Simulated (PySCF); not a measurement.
# CBr2F2: core binding energies at several levels of theory, part 2 of 3

PySCF 2.14.0. Atoms count from 0. Earlier steps stand in the parts before.

## Step 7: Core holes by ΔSCF: PBE, X2C

The job: settings as JSON, then the geometry in Å.

```
{"job": {"kind": "xps", "xc": "PBE"}, "charge": 0, "multiplicity": 1}
F     -1.329777     0.203331    -0.359855
C     -0.097139    -0.003056     0.065516
F     -0.126288    -0.148667     1.377210
Br     0.593838    -1.621684    -0.740252
Br     0.996859     1.529610    -0.380830
```

With the program's defaults for keys left out, this is: delta-SCF UKS PBE, pcX-2 on the ionised atom, pcseg-1 elsewhere, spin-free X2C.

Log:

```text
ground state, core basis on atom 0 (F), 127 functions
  cycle   1  E = -5434.18339617  |g| = 8.01e-01
  cycle   2  E = -5433.62311961  |g| = 1.90e+00
  cycle   3  E = -5434.30579894  |g| = 1.17e-01
  cycle   4  E = -5434.30634630  |g| = 9.89e-02
  cycle   5  E = -5434.30868696  |g| = 1.90e-02
  cycle   6  E = -5434.30876271  |g| = 2.57e-03
  cycle   7  E = -5434.30876687  |g| = 1.52e-03
  cycle   8  E = -5434.30876368  |g| = 2.42e-04
  E(ground) = -5434.31681099 Eh
hole in F 1s of atom 0
  cycle   1  E = -5407.91983697  |g| = 2.62e+00
  cycle   2  E = -5406.71674202  |g| = 2.77e+00
  cycle   3  E = -5408.21128464  |g| = 1.04e+00
  cycle   4  E = -5408.53037474  |g| = 7.97e-01
  cycle   5  E = -5408.82985976  |g| = 7.13e-02
  cycle   6  E = -5408.83090337  |g| = 4.27e-02
  cycle   7  E = -5408.83171410  |g| = 1.74e-02
  cycle   8  E = -5408.83180717  |g| = 3.79e-03
  cycle   9  E = -5408.83181550  |g| = 6.29e-04
  cycle  10  E = -5408.83180953  |g| = 2.27e-04
  E(ion) = -5408.83979230 Eh   <S^2> = 0.7547   hole on atom = 1.000   binding energy = 693.265 eV
ground state, core basis on atom 1 (C), 127 functions
  cycle   1  E = -5434.27288468  |g| = 1.22e-01
  cycle   2  E = -5434.26735600  |g| = 2.03e-01
  cycle   3  E = -5434.27435581  |g| = 2.88e-02
  cycle   4  E = -5434.27442182  |g| = 2.08e-02
  cycle   5  E = -5434.27453488  |g| = 1.33e-03
  cycle   6  E = -5434.27453540  |g| = 6.12e-04
  cycle   7  E = -5434.27453123  |g| = 1.58e-04
  E(ground) = -5434.28239025 Eh
hole in C 1s of atom 1
  cycle   1  E = -5422.79587807  |g| = 1.53e+00
  cycle   2  E = -5415.74794544  |g| = 3.89e+00
  cycle   3  E = -5422.64234685  |g| = 1.26e+00
  cycle   4  E = -5423.17524680  |g| = 7.40e-01
  cycle   5  E = -5423.34240229  |g| = 2.05e-01
  cycle   6  E = -5423.36145142  |g| = 6.04e-02
  cycle   7  E = -5423.36317118  |g| = 1.28e-02
  cycle   8  E = -5423.36325136  |g| = 2.95e-03
  cycle   9  E = -5423.36325722  |g| = 1.61e-03
  cycle  10  E = -5423.36325795  |g| = 6.18e-04
  cycle  11  E = -5423.36325933  |g| = 1.91e-04
  E(ion) = -5423.37116812 Eh   <S^2> = 0.7694   hole on atom = 1.000   binding energy = 296.909 eV
```

Run time: 3.3 s. Hardware: 1 thread of Intel Xeon 6975P-C, shared host; peak memory 0.52 GiB.

The holes in one table. −ε is the ground-state orbital energy:

```csv
hole,stands for,environment,ΔSCF (eV),−ε (eV),⟨S²⟩,measured (eV)
F1s on F0,"F0, F2",fluorine of a CF2 group,693.26,662.4,0.755,–
C1s on C1,C1,fully substituted sp3 carbon bonded to 2 Br and 2 F,296.91,276.5,0.769,297.87
```

Measured: gas; Wang, Chong, Molecules 2025, 30, 2887 (The role of exchange energy in modeling core-electron binding energies of strongly polar bonds).

Each hole run stands for the others of its class of like atoms.

## Step 8: X-ray photoelectron lines: TPSS, X2C

Settings changed since step 7:

```diff
@@ -1,2 +1,2 @@
-{"job": {"kind": "xps", "xc": "PBE"}, "charge": 0, "multiplicity": 1}
+{"job": {"kind": "xps", "xc": "TPSS"}, "charge": 0, "multiplicity": 1}
 F     -1.329777     0.203331    -0.359855
```

Level: delta-SCF UKS TPSS, pcX-2 on the ionised atom, pcseg-1 elsewhere, spin-free X2C.

Log:

```text
ground state, core basis on atom 0 (F), 127 functions
  cycle   1  E = -5434.98808957  |g| = 8.24e-01
  cycle   2  E = -5434.46309686  |g| = 1.86e+00
  cycle   3  E = -5435.11618908  |g| = 1.10e-01
  cycle   4  E = -5435.11657983  |g| = 9.64e-02
  cycle   5  E = -5435.11882479  |g| = 1.68e-02
  cycle   6  E = -5435.11888531  |g| = 2.31e-03
  cycle   7  E = -5435.11887747  |g| = 1.44e-03
  cycle   8  E = -5435.11887835  |g| = 2.80e-04
  E(ground) = -5435.13011626 Eh
hole in F 1s of atom 0
  cycle   1  E = -5408.69369991  |g| = 2.61e+00
  cycle   2  E = -5407.69927863  |g| = 2.66e+00
  cycle   3  E = -5409.06984631  |g| = 9.72e-01
  cycle   4  E = -5409.33529196  |g| = 7.51e-01
  cycle   5  E = -5409.60279100  |g| = 6.10e-02
  cycle   6  E = -5409.60354380  |g| = 3.55e-02
  cycle   7  E = -5409.60410558  |g| = 1.42e-02
  cycle   8  E = -5409.60417399  |g| = 2.89e-03
  cycle   9  E = -5409.60417813  |g| = 3.97e-04
  E(ion) = -5409.61536790 Eh   <S^2> = 0.7550   hole on atom = 1.000   binding energy = 694.292 eV
ground state, core basis on atom 1 (C), 127 functions
  cycle   1  E = -5435.08357447  |g| = 4.41e-01
  cycle   2  E = -5435.07827567  |g| = 2.03e-01
  cycle   3  E = -5435.07055480  |g| = 2.90e-01
  cycle   4  E = -5435.08526262  |g| = 1.99e-02
  cycle   5  E = -5435.08536577  |g| = 3.61e-03
  cycle   6  E = -5435.08536365  |g| = 1.35e-03
  cycle   7  E = -5435.08536311  |g| = 3.90e-04
  E(ground) = -5435.09649253 Eh
hole in C 1s of atom 1
  cycle   1  E = -5423.56991371  |g| = 1.53e+00
  cycle   2  E = -5416.77561317  |g| = 3.86e+00
  cycle   3  E = -5423.53457899  |g| = 1.16e+00
  cycle   4  E = -5423.96263062  |g| = 7.22e-01
  cycle   5  E = -5424.12893615  |g| = 1.78e-01
  cycle   6  E = -5424.14350974  |g| = 5.08e-02
  cycle   7  E = -5424.14468602  |g| = 1.15e-02
  cycle   8  E = -5424.14475699  |g| = 2.63e-03
  cycle   9  E = -5424.14475770  |g| = 1.47e-03
  cycle  10  E = -5424.14475650  |g| = 9.80e-04
  cycle  11  E = -5424.14476568  |g| = 2.54e-04
  E(ion) = -5424.15594234 Eh   <S^2> = 0.7718   hole on atom = 1.000   binding energy = 297.708 eV
```

Run time: 4.5 s. Hardware: 1 thread of Intel Xeon 6975P-C, shared host; peak memory 0.52 GiB.

Binding energies by hole, beside the orbital energy of the ground state; the difference holds orbital relaxation and, for a density functional, its self-interaction error:

| hole | stands for | environment | ΔSCF (eV) | −ε (eV) | ⟨S²⟩ | measured (eV) |
| --- | --- | --- | --- | --- | --- | --- |
| F1s on F0 | F0, F2 | fluorine of a CF2 group | 694.29 | 666.5 | 0.755 | – |
| C1s on C1 | C1 | fully substituted sp3 carbon bonded to 2 Br and 2 F | 297.71 | 279.4 | 0.772 | 297.87 |

Measured: gas; Wang, Chong, Molecules 2025, 30, 2887 (The role of exchange energy in modeling core-electron binding energies of strongly polar bonds).

Each hole run stands for the others of its class of like atoms.

## Step 9: Core holes by ΔSCF: HF, X2C

Settings changed since step 8:

```diff
@@ -1,2 +1,2 @@
-{"job": {"kind": "xps", "xc": "TPSS"}, "charge": 0, "multiplicity": 1}
+{"job": {"kind": "xps", "xc": "HF"}, "charge": 0, "multiplicity": 1}
 F     -1.329777     0.203331    -0.359855
```

Method: delta-SCF UKS HF, pcX-2 on the ionised atom, pcseg-1 elsewhere, spin-free X2C.

Log:

```text
ground state, core basis on atom 0 (F), 127 functions
  cycle   1  E = -5430.43471720  |g| = 9.84e-01
  cycle   2  E = -5430.53301975  |g| = 8.20e-01
  cycle   3  E = -5430.66887987  |g| = 4.88e-02
  cycle   4  E = -5430.67028377  |g| = 1.20e-02
  cycle   5  E = -5430.67037366  |g| = 3.75e-03
  cycle   6  E = -5430.67038028  |g| = 1.22e-03
  cycle   7  E = -5430.67038084  |g| = 3.04e-04
  E(ground) = -5430.67038084 Eh
hole in F 1s of atom 0
  cycle   1  E = -5404.27323629  |g| = 2.56e+00
  cycle   2  E = -5404.92166562  |g| = 1.19e+00
  cycle   3  E = -5405.16676082  |g| = 1.04e-01
  cycle   4  E = -5405.16973046  |g| = 4.34e-02
  cycle   5  E = -5405.17049493  |g| = 1.31e-02
  cycle   6  E = -5405.17064052  |g| = 3.91e-03
  cycle   7  E = -5405.17065700  |g| = 1.23e-03
  cycle   8  E = -5405.17065955  |g| = 6.54e-04
  cycle   9  E = -5405.17066066  |g| = 4.06e-04
  E(ion) = -5405.17066066 Eh   <S^2> = 0.7620   hole on atom = 1.000   binding energy = 693.883 eV
ground state, core basis on atom 1 (C), 127 functions
  cycle   1  E = -5430.63738092  |g| = 7.60e-02
  cycle   2  E = -5430.63802669  |g| = 4.47e-02
  cycle   3  E = -5430.63834222  |g| = 5.50e-03
  cycle   4  E = -5430.63835028  |g| = 1.34e-03
  cycle   5  E = -5430.63835097  |g| = 6.54e-04
  cycle   6  E = -5430.63835117  |g| = 1.34e-04
  E(ground) = -5430.63835117 Eh
hole in C 1s of atom 1
  cycle   1  E = -5419.08472992  |g| = 1.49e+00
  cycle   2  E = -5419.16534155  |g| = 1.22e+00
  cycle   3  E = -5419.64696011  |g| = 1.93e-01
  cycle   4  E = -5419.66447958  |g| = 5.02e-02
  cycle   5  E = -5419.70124770  |g| = 2.56e-01
  cycle   6  E = -5419.67200225  |g| = 5.00e-02
  cycle   7  E = -5419.67134886  |g| = 4.78e-02
  cycle   8  E = -5419.66761725  |g| = 4.92e-02
  cycle   9  E = -5419.70028126  |g| = 1.80e-01
  cycle  10  E = -5419.68266475  |g| = 7.37e-02
  cycle  11  E = -5419.66902837  |g| = 8.08e-02
  cycle  12  E = -5419.66906827  |g| = 7.92e-02
  cycle  13  E = -5419.66895362  |g| = 7.84e-02
  cycle  14  E = -5419.66936520  |g| = 6.61e-02
  cycle  15  E = -5419.67018389  |g| = 4.94e-02
  cycle  16  E = -5419.67114604  |g| = 3.64e-02
  cycle  17  E = -5419.67196370  |g| = 3.18e-02
  cycle  18  E = -5419.70457370  |g| = 2.21e-01
  cycle  19  E = -5419.67034324  |g| = 4.08e-02
  cycle  20  E = -5419.68170225  |g| = 8.12e-02
  cycle  21  E = -5419.70206759  |g| = 1.99e-01
  cycle  22  E = -5419.67081261  |g| = 2.99e-02
  cycle  23  E = -5419.72470370  |g| = 3.64e-01
  cycle  24  E = -5419.72739407  |g| = 3.83e-01
  cycle  25  E = -5419.79704662  |g| = 8.54e-01
  cycle  26  E = -5419.68705696  |g| = 1.12e-01
  cycle  27  E = -5419.69817555  |g| = 1.89e-01
  cycle  28  E = -5419.69454625  |g| = 1.66e-01
  cycle  29  E = -5419.71144247  |g| = 2.79e-01
  cycle  30  E = -5419.67658997  |g| = 4.83e-02
  cycle  31  E = -5419.67327784  |g| = 2.79e-02
  cycle  32  E = -5419.67197386  |g| = 2.04e-02
  cycle  33  E = -5419.67075931  |g| = 1.53e-02
  cycle  34  E = -5419.67083550  |g| = 1.46e-02
  cycle  35  E = -5419.67105908  |g| = 1.69e-02
  cycle  36  E = -5419.67061748  |g| = 1.20e-02
  cycle  37  E = -5419.67063093  |g| = 9.18e-03
  cycle  38  E = -5419.67052016  |g| = 4.41e-03
  cycle  39  E = -5419.67048774  |g| = 2.40e-03
  cycle  40  E = -5419.67047427  |g| = 4.85e-04
  E(ion) = -5419.67047427 Eh   <S^2> = 0.9221   hole on atom = 1.000   binding energy = 298.451 eV
```

It took 12 s on 1 thread of Intel Xeon 6975P-C, shared host; peak memory 0.52 GiB.

The holes in one table. −ε is the ground-state orbital energy:

```
     hole  stands for                                          environment          ΔSCF (eV)  −ε (eV)   ⟨S²⟩  measured (eV)
F1s on F0      F0, F2                              fluorine of a CF2 group             693.88    718.3  0.762              –
C1s on C1          C1  fully substituted sp3 carbon bonded to 2 Br and 2 F  298.45 (doubtful)    314.4  0.922         297.87
```

Measured: gas; Wang, Chong, Molecules 2025, 30, 2887 (The role of exchange energy in modeling core-electron binding energies of strongly polar bonds).

Each hole run stands for the others of its class of like atoms.

Doubtful: the ion did not converge, its hole moved, or its ⟨S²⟩ is well above 0.75.

## Step 10: X-ray photoelectron lines: CAM-B3LYP, X2C

Settings changed since step 9:

```diff
@@ -1,2 +1,2 @@
-{"job": {"kind": "xps", "xc": "HF"}, "charge": 0, "multiplicity": 1}
+{"job": {"kind": "xps", "xc": "CAM-B3LYP"}, "charge": 0, "multiplicity": 1}
 F     -1.329777     0.203331    -0.359855
```

With the program's defaults for keys left out, this is: delta-SCF UKS CAM-B3LYP, pcX-2 on the ionised atom, pcseg-1 elsewhere, spin-free X2C.

Log:

```text
ground state, core basis on atom 0 (F), 127 functions
  cycle   1  E = -5435.27281121  |g| = 9.79e-01
  cycle   2  E = -5435.03656829  |g| = 1.54e+00
  cycle   3  E = -5435.48383449  |g| = 3.87e-02
  cycle   4  E = -5435.48408633  |g| = 1.76e-02
  cycle   5  E = -5435.48415279  |g| = 6.06e-03
  cycle   6  E = -5435.48416201  |g| = 1.24e-03
  cycle   7  E = -5435.48415823  |g| = 3.01e-04
  E(ground) = -5435.49176719 Eh
hole in F 1s of atom 0
  cycle   1  E = -5409.06455997  |g| = 2.60e+00
  cycle   2  E = -5409.13442045  |g| = 2.02e+00
  cycle   3  E = -5409.91803730  |g| = 3.57e-01
  cycle   4  E = -5409.93794555  |g| = 2.63e-01
  cycle   5  E = -5409.96697203  |g| = 1.52e-02
  cycle   6  E = -5409.96708477  |g| = 5.87e-03
  cycle   7  E = -5409.96709732  |g| = 2.50e-03
  cycle   8  E = -5409.96710218  |g| = 5.77e-04
  cycle   9  E = -5409.96710105  |g| = 1.04e-04
  E(ion) = -5409.97466029 Eh   <S^2> = 0.7551   hole on atom = 1.000   binding energy = 694.356 eV
ground state, core basis on atom 1 (C), 127 functions
  cycle   1  E = -5435.44899811  |g| = 8.12e-02
  cycle   2  E = -5435.44851837  |g| = 8.90e-02
  cycle   3  E = -5435.44978616  |g| = 9.98e-03
  cycle   4  E = -5435.44980629  |g| = 2.37e-03
  cycle   5  E = -5435.44980315  |g| = 3.69e-04
  E(ground) = -5435.45731240 Eh
hole in C 1s of atom 1
  cycle   1  E = -5423.92354839  |g| = 1.52e+00
  cycle   2  E = -5422.81557300  |g| = 2.22e+00
  cycle   3  E = -5424.44932201  |g| = 3.18e-01
  cycle   4  E = -5424.48994940  |g| = 9.50e-02
  cycle   5  E = -5424.49386176  |g| = 1.62e-02
  cycle   6  E = -5424.49401717  |g| = 7.96e-03
  cycle   7  E = -5424.49407776  |g| = 3.63e-03
  cycle   8  E = -5424.49410952  |g| = 1.52e-03
  cycle   9  E = -5424.49411510  |g| = 5.46e-04
  cycle  10  E = -5424.49411523  |g| = 1.41e-04
  E(ion) = -5424.50164419 Eh   <S^2> = 0.7743   hole on atom = 1.000   binding energy = 298.119 eV
```

Wall time 11 s (1 thread of Intel Xeon 6975P-C, shared host); peak memory 0.57 GiB.

Binding energies by hole, beside the orbital energy of the ground state; the difference holds orbital relaxation and, for a density functional, its self-interaction error:

| hole | stands for | environment | ΔSCF (eV) | −ε (eV) | ⟨S²⟩ | measured (eV) |
| --- | --- | --- | --- | --- | --- | --- |
| F1s on F0 | F0, F2 | fluorine of a CF2 group | 694.36 | 676.0 | 0.755 | – |
| C1s on C1 | C1 | fully substituted sp3 carbon bonded to 2 Br and 2 F | 298.12 | 286.8 | 0.774 | 297.87 |

Measured: gas; Wang, Chong, Molecules 2025, 30, 2887 (The role of exchange energy in modeling core-electron binding energies of strongly polar bonds).

Each hole run stands for the others of its class of like atoms.

## Step 11: X-ray photoelectron lines: SCAN, X2C

Settings changed since step 10:

```diff
@@ -1,2 +1,2 @@
-{"job": {"kind": "xps", "xc": "CAM-B3LYP"}, "charge": 0, "multiplicity": 1}
+{"job": {"kind": "xps", "basis": "pcX-1"}, "charge": 0, "multiplicity": 1}
 F     -1.329777     0.203331    -0.359855
```

Level: delta-SCF UKS SCAN, pcX-1 on the ionised atom, pcseg-1 elsewhere, spin-free X2C.

Log:

```text
ground state, core basis on atom 0 (F), 106 functions
  cycle   1  E = -5435.00503902  |g| = 8.07e-01
  cycle   2  E = -5434.61540510  |g| = 1.66e+00
  cycle   3  E = -5435.12490582  |g| = 9.12e-02
  cycle   4  E = -5435.12558467  |g| = 7.56e-02
  cycle   5  E = -5435.12693798  |g| = 1.20e-02
  cycle   6  E = -5435.12697107  |g| = 2.15e-03
  cycle   7  E = -5435.12696941  |g| = 6.60e-04
  cycle   8  E = -5435.12696615  |g| = 4.12e-04
  E(ground) = -5435.41175387 Eh
hole in F 1s of atom 0
  cycle   1  E = -5408.70824476  |g| = 2.57e+00
  cycle   2  E = -5408.02845186  |g| = 2.40e+00
  cycle   3  E = -5409.17140787  |g| = 8.70e-01
  cycle   4  E = -5409.42256459  |g| = 5.93e-01
  cycle   5  E = -5409.59107716  |g| = 5.22e-02
  cycle   6  E = -5409.59186480  |g| = 2.19e-02
  cycle   7  E = -5409.59206874  |g| = 9.80e-03
  cycle   8  E = -5409.59210056  |g| = 3.42e-03
  cycle   9  E = -5409.59210340  |g| = 4.71e-04
  E(ion) = -5409.88076268 Eh   <S^2> = 0.7570   hole on atom = 1.000   binding energy = 694.734 eV
ground state, core basis on atom 1 (C), 106 functions
  cycle   1  E = -5435.12607116  |g| = 3.78e-02
  cycle   2  E = -5435.12555503  |g| = 5.91e-02
  cycle   3  E = -5435.12630123  |g| = 9.70e-03
  cycle   4  E = -5435.12632742  |g| = 2.84e-03
  cycle   5  E = -5435.12631655  |g| = 1.58e-03
  cycle   6  E = -5435.12631915  |g| = 8.72e-05
  E(ground) = -5435.40788303 Eh
hole in C 1s of atom 1
  cycle   1  E = -5423.60088478  |g| = 1.51e+00
  cycle   2  E = -5417.94732951  |g| = 3.57e+00
  cycle   3  E = -5423.69690132  |g| = 1.01e+00
  cycle   4  E = -5424.03069941  |g| = 6.42e-01
  cycle   5  E = -5424.15977052  |g| = 1.69e-01
  cycle   6  E = -5424.17286402  |g| = 3.27e-02
  cycle   7  E = -5424.17332909  |g| = 1.09e-02
  cycle   8  E = -5424.17338772  |g| = 6.59e-03
  cycle   9  E = -5424.17341221  |g| = 2.91e-03
  cycle  10  E = -5424.17341283  |g| = 1.35e-03
  cycle  11  E = -5424.17341648  |g| = 7.04e-04
  cycle  12  E = -5424.17341856  |g| = 2.18e-04
  E(ion) = -5424.45167526 Eh   <S^2> = 0.7842   hole on atom = 1.000   binding energy = 298.134 eV
```

Wall time 3.3 s (1 thread of Intel Xeon 6975P-C, shared host); peak memory 0.37 GiB.

Binding energies by hole, beside the orbital energy of the ground state; the difference holds orbital relaxation and, for a density functional, its self-interaction error:

```csv
hole,stands for,environment,ΔSCF (eV),−ε (eV),⟨S²⟩,measured (eV)
F1s on F0,"F0, F2",fluorine of a CF2 group,694.73,668.4,0.757,–
C1s on C1,C1,fully substituted sp3 carbon bonded to 2 Br and 2 F,298.13,281.2,0.784,297.87
```

Measured: gas; Wang, Chong, Molecules 2025, 30, 2887 (The role of exchange energy in modeling core-electron binding energies of strongly polar bonds).

Each hole run stands for the others of its class of like atoms.

(Part 2 of 3 ends here.)
